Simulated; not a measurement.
# GaP: further runs on the relaxed cell

This session takes GaP and sets out to compute bands, density of states and charges, locate the band edges and the effective masses and compare with the cell as listed.

Computed with an electronic-structure code (DFT PBE, scalar-relativistic, plane waves, PAW, unless a step's input says otherwise).

1 further run of the same task is left out (set aside as unsound or not needed).

### Step 1. Starting point

The structure is hexagonal, space group P6_3mc (No. 186). Conventional cell: a = 3.881 Å, b = 3.881 Å, c = 6.394 Å, α = 90.00°, β = 90.00°, γ = 120.00°. Ga (site symmetry 3m) is surrounded by 4 P at 2.38 to 2.39 Å. Around P (site symmetry 3m) lie 4 Ga at 2.38 to 2.39 Å.

Coordinates:

```cif
data_structure
_symmetry_space_group_name_H-M 'P 1'
_symmetry_Int_Tables_number 1
_cell_length_a 3.8811
_cell_length_b 3.8811
_cell_length_c 6.3937
_cell_angle_alpha 90.000
_cell_angle_beta 90.000
_cell_angle_gamma 120.000
_cell_volume 83.41
loop_
_atom_site_label
_atom_site_type_symbol
_atom_site_fract_x
_atom_site_fract_y
_atom_site_fract_z
_atom_site_occupancy
Ga1 Ga 0.66667 0.33333 0.49995 1
Ga2 Ga 0.33333 0.66667 0.99995 1
P1 P 0.66667 0.33333 0.87405 1
P2 P 0.33333 0.66667 0.37405 1
```

It goes back to an entry of the Materials Project, which need not be the stable form.

This cell was relaxed beforehand with the same method: volume 20.85 Å³/atom, gap on the mesh 1.29 eV.

### Step 2. Static run: bands, density of states and charges

Input file input.yaml:

```yaml
crystal:
  lattice:
    - [3.8811135191, 0.0, 0.0]
    - [-1.9405567596, 3.3611429025, 0.0]
    - [0.0, 0.0, 6.3936757193]
  atoms:
    - { symbol: Ga, position: [0.6666666667, 0.3333333333, 0.4999501929] }
    - { symbol: Ga, position: [0.3333333333, 0.6666666667, -4.98071e-05] }
    - { symbol: P, position: [0.6666666667, 0.3333333333, 0.8740498071] }
    - { symbol: P, position: [0.3333333333, 0.6666666667, 0.3740498071] }
basis:
  ecutwfc: 420
kpoints:
  mp_grid: { grid: [9, 9, 4] }
  band_path:
    path:
      - [[0.0, 0.0, 0.0], [0.5, 0.0, 0.0], [0.33333333, 0.33333333, 0.0], [0.0, 0.0, 0.0], [0.0, 0.0, 0.5], [0.5, 0.0, 0.5], [0.33333333, 0.33333333, 0.5], [0.0, 0.0, 0.5]]
      - [[0.5, 0.0, 0.5], [0.5, 0.0, 0.0]]
      - [[0.33333333, 0.33333333, 0.5], [0.33333333, 0.33333333, 0.0]]
    npoints: 14
hamiltonian:
  xc: pbe
scf:
  occupations: { method: gaussian, width: 0.02 }
  n_extra_bands: 10
output:
  forces: true
  stress: true
  eigenvalues: true
  populations: true
  dos: { projected: true, de: 0.02, nscf_kmesh: { grid: [14, 14, 6] } }
  bader: true
  write_density: true
  write_potential: true
  elf: true
  volumetric_format: npy
```

Run with:

```sh
> dft run input.yaml --threads 1 --pin off --max-ram 2560MiB --backend cpu --events-out ev --progress --plain --runs-dir out
```

The log of the run:

```text
Warning: RAYON_NUM_THREADS=1 ignored (pool sized by the plan → 1); use --threads N
scf.n_extra_bands = 10 over 18 filled bands (N_el = 36.0): the run solves 28 bands
Engine: dft, aarch64-unknown-linux-gnu
Pseudopotentials: kind: paw
Pseudopotential: Ga, paw, valence charge 13, recommended cutoff 420 eV (normal), Ga.paw
Pseudopotential: P, paw, valence charge 5, recommended cutoff 420 eV (normal), P.paw
Functional definition: PBE
  parameter kappa = 0.804
  parameter beta = 0.06672455060314922
  exchange = pbe_x(kappa = kappa, mu = beta*pi^2/3)
  correlation = pbe_c(beta = beta)
Crystal: 4 atoms, lattice volume = 83.405 Å³
Basis set: ecut = 420 eV, 1665 PW (Γ), exchange–correlation on 54×54×90 points (8 copies of the dense FFT grid, shifted against one another)
Bands: 28, of which v1, the nominal top of the filled ones, is band 18 counted from 1 (17 counted from 0)
Symmetry: 12 space group operations
Space group: P63mc (ITA 186), of the structure as read, at distance tolerance 4.4e-5 Å
k-points: 36 of 324 (time reversal used)
Non-local potential: Ga, projectors of the file, l = 0: 2, l = 1: 2, l = 2: 3, l = 3: 1
Non-local potential: P, projectors of the file, l = 0: 2, l = 1: 2, l = 2: 2
PAW form: soft (Blöchl's): semilocal exchange-correlation on the pseudo side does not see the compensation charge
PAW one-centre angular grid: Ga, 590 points (default); XC on 64 Gauss nodes
PAW one-centre angular grid: P, 110 points (default); XC on 64 Gauss nodes
Initial density: superposition of atomic densities (neutral atoms: chi_scale 0, normalization atom), corrected by the library's trained network
Initial wavefunctions: pseudopotential atomic-orbital guess
Functional: x = pbe(κ = 0.804, μ = 0.2195149727645171), c = pbe(β = 0.06672455060314922)
SCF iter   1: F=—  HF=-9079.084062 eV  |F-HF|=—  |Δ(HF+E_count)|=         —  Δρ=1.61e-3  dr2=2.77e-3  ethr=1.77e-3  ⟨swp⟩=6.6  Hψ=5378  notcnv=0  defer=1
preconditioner: auto → Resta (q_TF=auto, 2.372 Å⁻¹)  ε∞=3.3  [insulator: Δε(μ)=1.277 eV  Ē_g=16.225 eV  σ=0.020 eV  W_gap=1.00  n_scr=22 (ndim 8)  ℏωp=24.4 eV  f_vac=0.026  D(μ)=0.00/eV (n_scr^D=0)  ε∞_Penn≈3.3]
SCF iter   2: F=—  HF=-9079.081751 eV  |F-HF|=—  |Δ(HF+E_count)|=   2.31e-3  Δρ=1.14e-3  dr2=7.40e-4  ethr=7.69e-6  ⟨swp⟩=2.4  Hψ=2207  notcnv=0  defer=126
SCF iter   3: F=—  HF=-9079.081449 eV  |F-HF|=—  |Δ(HF+E_count)|=   3.02e-4  Δρ=4.87e-4  dr2=2.27e-4  ethr=2.06e-6  ⟨swp⟩=2.0  Hψ=1335  notcnv=0  defer=126
SCF iter   4: F=—  HF=-9079.081539 eV  |F-HF|=—  |Δ(HF+E_count)|=   9.03e-5  Δρ=1.75e-4  dr2=1.82e-5  ethr=6.31e-7  ⟨swp⟩=2.0  Hψ=1530  notcnv=0  defer=126
SCF iter   5: F=—  HF=-9079.081551 eV  |F-HF|=—  |Δ(HF+E_count)|=   1.18e-5  Δρ=4.71e-5  dr2=2.34e-6  ethr=5.06e-8  ⟨swp⟩=2.0  Hψ=1516  notcnv=0  defer=126
SCF iter   6: F=—  HF=-9079.081554 eV  |F-HF|=—  |Δ(HF+E_count)|=   3.52e-6  Δρ=2.45e-5  dr2=2.33e-7  ethr=6.51e-9  ⟨swp⟩=2.1  Hψ=1218  notcnv=0  defer=126
SCF iter   7: F=-9079.081554 eV  HF=-9079.081554 eV  |F-HF|=1.48e-8  |Δ(HF+E_count)|=   4.33e-9  Δρ=5.06e-6  dr2=1.21e-8  ethr=2.78e-10  ⟨swp⟩=14.0  Hψ=7191  notcnv=0
SCF 1 converged in 7 iterations: F = -9079.081554 eV  dr2 = 1.21e-8
NSCF: frozen V_eff on 129 k-points
NSCF: frozen V_eff on 96 k-points
SCF converged after 7 iterations
Free energy (F): -9079.081554 eV
Harris-Foulkes:  -9079.081554 eV  (|F-HF|=1.48e-8)
Internal energy: -9079.081554 eV  (E = F + TS)
E sigma→0 (E₀):  -9079.081554 eV
Fermi energy:    7.450389 eV
--- Per-component energies (eV) ---
  E_band       = -127.401385
  E_kinetic    = 370.824379
  E_local      = -4445.678632  (includes V_loc(G=0)·N_el)
  E_nonlocal   = 917.745104
  E_hartree    = 2052.732025
  E_xc         = -260.612193
  E_vxc        = -236.814390  (∫ρ·V_xc dr)
  E_paw        = -5117.232809  (= ΣΔE_a)
  E_vpaw       = -838.933268  (= ΣTr[D̂ρ^β])
  E_aug_tail   = -0.000209  (compensation charges beyond the density's cutoff)
  E_ewald      = -2596.859220
  E_smearing   = -0.000000  (= −TS)
  E_closure    = 0.000000  (closes the sum)
  Σ components = -9079.081554   (vs F -9079.081554, Δ=0.00e0)
--- Forces (eV/Å), atoms counted from 1 ---
  atom   1  Ga    -0.00000000     0.00000000     0.00032357
  atom   2  Ga     0.00000000    -0.00000000     0.00032357
  atom   3  P     -0.00000000     0.00000000    -0.00032376
  atom   4  P      0.00000000    -0.00000000    -0.00032376
  max |Σ_I F_I| component: 3.95e-7 eV/Å
--- Stress (GPa, compression-positive) ---
        0.038098       0.000000       0.000000
       -0.000000       0.038098       0.000000
        0.000000       0.000000       0.041200
  P = ⅓ Tr σ = 0.0391 GPa (0.391 kbar)
--- Band table (eV; the first three rows and the last of 36) ---
  k-point 0: bands = ["-7.8471", "-7.7736", "-7.7696", "-7.7696", "-7.7565", "-7.7565", "-7.6918", "-7.6918", "-7.6735", "-7.6735", "-5.5680", "-3.6088", "0.2366", "5.6130", "5.6130", "6.6411", "6.8071", "6.8071", "8.0934", "8.4088", "10.4726", "10.4726", "10.8362", "12.2874", "12.2874", "14.7007", "14.7007", "15.1069"]
  k-point 1: bands = ["-7.8368", "-7.7850", "-7.7681", "-7.7681", "-7.7588", "-7.7588", "-7.6887", "-7.6887", "-7.6758", "-7.6758", "-5.3753", "-4.0677", "1.0558", "5.0246", "5.7547", "5.7547", "6.5867", "6.5867", "8.2920", "9.3262", "10.6800", "10.6800", "11.0062", "11.9101", "11.9101", "14.9508", "15.2633", "15.2633"]
  k-point 2: bands = ["-7.8115", "-7.8115", "-7.7639", "-7.7639", "-7.7639", "-7.7639", "-7.6818", "-7.6818", "-7.6818", "-7.6818", "-4.8280", "-4.8280", "2.8645", "2.8645", "6.1337", "6.1337", "6.1337", "6.1337", "8.8494", "8.8494", "11.2224", "11.2224", "11.2224", "11.2224", "12.8930", "12.8930", "16.1987", "16.1987"]
  k-point 35: bands = ["-7.8584", "-7.8584", "-7.7380", "-7.7380", "-7.7345", "-7.7345", "-7.6861", "-7.6861", "-7.6844", "-7.6844", "-2.9079", "-2.9079", "0.2550", "0.2550", "3.0066", "3.0066", "5.1353", "5.1353", "9.2534", "9.2534", "11.6441", "11.6441", "13.0473", "13.0473", "14.7436", "14.7436", "14.9095", "14.9095"]
--- Löwdin populations: 4 sites ---
  site symbol       q [e]
     0     Ga     12.9366
     1     Ga     12.9366
     2      P      5.0129
     3      P      5.0129
  spilling = 0.002809 (of n_electrons = 36.000000)
--- Bader charges: 4 sites ---
  site symbol  charge [e]  shift [e]
     0     Ga      0.8460     0.0011
     1     Ga      0.8460     0.0011
     2      P     -0.8460     0.0011
     3      P     -0.8460     0.0011
  estimated error of the sums over rays = 4.5e-4 e
```

It took 70 s on 1 thread of Arm Neoverse V2, shared host; peak memory 0.42 GiB.

By site:

| atom | Löwdin electrons | Bader charge (e) | Bader volume (Å³) |
| --- | --- | --- | --- |
| Ga1 | 12.94 | +0.85 | 15.6 |
| Ga2 | 12.94 | +0.85 | 15.6 |
| P3 | 5.01 | -0.85 | 26.1 |
| P4 | 5.01 | -0.85 | 26.1 |

From bands.tsv, the levels nearest the gap at the path's corners, in eV from the valence-band top:

```
point  band 15  band 16  band 17  band 18  band 19  band 20  band 21  band 22
    Γ    -1.19    -0.17     0.00     0.00     1.29     1.60     3.67     3.67
    M    -4.04    -2.64    -2.36    -1.16     1.56     2.79     3.82     4.64
    K    -4.50    -3.00    -3.00    -2.76     2.32     4.83     4.83     6.79
    Γ    -1.19    -0.17     0.00     0.00     1.29     1.60     3.67     3.67
    A    -0.67    -0.67    -0.67    -0.67     2.04     2.04     4.42     4.42
    L    -2.10    -2.10    -2.02    -2.02     1.68     1.68     3.08     3.08
    H    -3.80    -3.80    -1.67    -1.67     2.45     2.45     4.84     4.84
    A    -0.67    -0.67    -0.67    -0.67     2.04     2.04     4.42     4.42
    L    -2.10    -2.10    -2.02    -2.02     1.68     1.68     3.08     3.08
    M    -4.04    -2.64    -2.36    -1.16     1.56     2.79     3.82     4.64
    H    -3.80    -3.80    -1.67    -1.67     2.45     2.45     4.84     4.84
    K    -4.50    -3.00    -3.00    -2.76     2.32     4.83     4.83     6.79
```

Highest filled and lowest empty level along the path:

```
distance (1/Å)  highest filled (eV)  lowest empty (eV)
          0.00                 0.00               1.29
          0.27                -0.26               2.17
          0.53                -0.77               1.91
          0.80                -1.11               1.60
          1.01                -1.27               1.73
          1.17                -1.91               2.80
          1.32                -2.53               2.51
          1.47                -2.76               2.32
          1.78                -1.97               2.93
          2.09                -0.90               3.01
          2.40                -0.10               1.82
          2.62                -0.02               1.30
          2.76                -0.17               1.43
          2.90                -0.41               1.69
          3.04                -0.67               2.04
          3.31                -1.01               2.81
          3.58                -1.60               2.25
          3.85                -1.97               1.75
          4.06                -1.94               1.78
          4.21                -1.82               2.20
          4.37                -1.72               2.41
          4.52                -1.67               2.45
          4.83                -1.93               2.68
          5.14                -1.78               3.20
          5.44                -0.81               2.51
          5.63                -1.94               1.59
          5.77                -1.61               1.54
          5.91                -1.32               1.65
          6.05                -1.17               1.56
          6.16                -1.75               2.56
          6.30                -2.23               3.28
          6.44                -2.76               2.58
          6.58                -2.76               2.32
```

States per cell in windows of 1 eV, from dos.tsv and pdos.tsv (zero at the valence-band top):

```csv
from,to,total,Ga 4s,Ga 4p,P 3s,P 3p
-6,-5,1.20,0.40,0.12,0.14,0.53
-5,-4,0.78,0.15,0.15,0.09,0.38
-4,-3,1.88,0.12,0.59,0.07,1.08
-3,-2,2.68,0.09,0.80,0.05,1.72
-2,-1,3.01,0.04,0.78,0.03,2.11
-1,0,0.71,0.00,0.13,0.00,0.56
0,1,0.00,0.00,0.00,0.00,0.00
1,2,0.49,0.12,0.14,0.08,0.09
2,3,2.60,0.63,0.71,0.35,0.64
3,4,2.20,0.31,0.81,0.17,0.58
4,5,2.93,0.20,1.43,0.16,0.66
5,6,2.42,0.11,1.11,0.13,0.52
6,7,2.33,0.08,0.86,0.11,0.44
```

Below -6 eV lie 26 or so more states.

Density in a lattice plane of the grid's cell (edges 3.88 and 6.39 Å, at 0.333 of the third edge), which holds Ga and P.

Ten even steps from '0' (0.03 e/Å³) to '9' (42.34 e/Å³):
```
00000000000000
00000000000000
00000000000000
00000000000000
00000000000000
00000000000000
00000000000000
00000000000000
00000000132000
00000000397100
00000000132000
00000000000000
00000000000000
00000000000000
00000000000000
00000000000000
00000000000000
00000000000000
00000000000000
00000000000000
```
Columns run along the first of these edges and rows up along the second, over one cell in 14 and 20 even steps from the bottom left corner. Atoms in the plane (fractional): Ga at (0.67, 0.50), P at (0.67, 0.87).

ELF in the same plane.

Values, 12 rows by 8 columns:
```
0.68 0.29 0.36 0.78 0.81 0.08 0.22 0.85
0.60 0.21 0.29 0.70 0.70 0.09 0.17 0.76
0.34 0.06 0.10 0.49 0.80 0.90 0.88 0.72
0.15 0.03 0.05 0.25 0.51 0.55 0.55 0.45
0.25 0.18 0.20 0.25 0.25 0.13 0.16 0.24
0.49 0.55 0.56 0.38 0.16 0.13 0.01 0.24
0.68 0.69 0.70 0.57 0.26 0.13 0.16 0.31
0.60 0.62 0.62 0.55 0.31 0.23 0.23 0.38
0.34 0.48 0.45 0.27 0.11 0.07 0.08 0.15
0.15 0.27 0.24 0.12 0.05 0.04 0.04 0.06
0.25 0.22 0.22 0.27 0.37 0.42 0.41 0.34
0.48 0.24 0.28 0.61 0.80 0.72 0.75 0.77
```
Columns run along the first of these edges and rows up along the second, over one cell in 8 and 12 even steps from the bottom left corner. Atoms in the plane (fractional): Ga at (0.67, 0.50), P at (0.67, 0.87).

Both are smooth fields of the valence electrons: close to the nuclei they are not physical.

The highest ELF values outside the cores: 0.91 on the P–Ga line, 0.9 Å from P.

### Step 3. Band edges anywhere in the zone

Input file input.yaml:

```yaml
crystal:
  lattice:
    - [3.8811135191, 0.0, 0.0]
    - [-1.9405567596, 3.3611429025, 0.0]
    - [0.0, 0.0, 6.3936757193]
  atoms:
    - { symbol: Ga, position: [0.6666666667, 0.3333333333, 0.4999501929] }
    - { symbol: Ga, position: [0.3333333333, 0.6666666667, -4.98071e-05] }
    - { symbol: P, position: [0.6666666667, 0.3333333333, 0.8740498071] }
    - { symbol: P, position: [0.3333333333, 0.6666666667, 0.3740498071] }
basis:
  ecutwfc: 420
kpoints:
  mp_grid: { grid: [9, 9, 4] }
  band_path: { path: [VBM, CBM], npoints: 2 }
hamiltonian:
  xc: pbe
scf:
  occupations: { method: gaussian, width: 0.02 }
output:
  forces: false
  stress: false
  eigenvalues: true
checkpoint:
  read: start.run
  write: ck
  compress: false
  write_wavefunctions: false
  write_every: 100000
```

Run with:

```sh
> dft run input.yaml --threads 1 --pin off --max-ram 2560MiB --backend cpu --events-out ev --progress --plain --runs-dir out
```

The log of the run (excerpt; [...] marks lines left out):

```text
Warning: checkpoint.read: basis.xc_grid differs: saved 2, current 1 (points along each axis for each point of the dense box; where the key is left out runs that use forces, runs that use the stress, dielectric runs by a finite field, finite-displacement phonons, runs of [...]
Warning: RAYON_NUM_THREADS=1 ignored (pool sized by the plan → 1); use --threads N
[...]
[... 4 set-up lines as earlier in the session ...]
[...]
Crystal: 4 atoms, lattice volume = 83.405 Å³
Basis set: ecut = 420 eV, 1665 PW (Γ)
Bands: 22, of which v1, the nominal top of the filled ones, is band 18 counted from 1 (17 counted from 0)
[... 2 set-up lines as earlier in the session ...]
k-points: 36 of 324 (time reversal used)
[...]
SCF iter   1: F=—  HF=-9079.081542 eV  |F-HF|=—  |Δ(HF+E_count)|=         —  Δρ=4.97e-6  dr2=1.11e-8  ethr=6.18e-7  ⟨swp⟩=3.6  Hψ=6242  notcnv=0
[...]
SCF iter   3: F=-9079.081545 eV  HF=-9079.081545 eV  |F-HF|=9.68e-10  |Δ(HF+E_count)|=  7.22e-10  Δρ=8.74e-7  dr2=5.71e-10  ethr=2.43e-12  ⟨swp⟩=1.0  Hψ=2330  notcnv=0
[...]
NSCF: frozen V_eff on 28 k-points
NSCF: frozen V_eff on 28 k-points
NSCF: frozen V_eff on 28 k-points
NSCF: frozen V_eff on 9 k-points
NSCF: frozen V_eff on 8 k-points
NSCF: frozen V_eff on 17 k-points
NSCF: frozen V_eff on 9 k-points
NSCF: frozen V_eff on 3 k-points
NSCF: frozen V_eff on 3 k-points
NSCF: frozen V_eff on 3 k-points
SCF converged after 3 iterations
Free energy (F): -9079.081545 eV
[...]
E sigma→0 (E₀):  -9079.081545 eV
Fermi energy:    7.450390 eV
[...]
--- Band table (eV; the first three rows and the last of 36) ---
  k-point 0: bands = ["-7.8469", "-7.7734", "-7.7694", "-7.7694", "-7.7563", "-7.7563", "-7.6916", "-7.6916", "-7.6733", "-7.6733", "-5.5680", "-3.6088", "0.2366", "5.6130", "5.6130", "6.6411", "6.8071", "6.8071", "8.0934", "8.4088", "10.4726", "10.4726"]
[...]
```

Wall time 15 s (1 thread of Arm Neoverse V2, shared host); peak memory 0.31 GiB.

start.run is the saved state of the run that this one goes on from.

(Continued in part 2 of 2.)
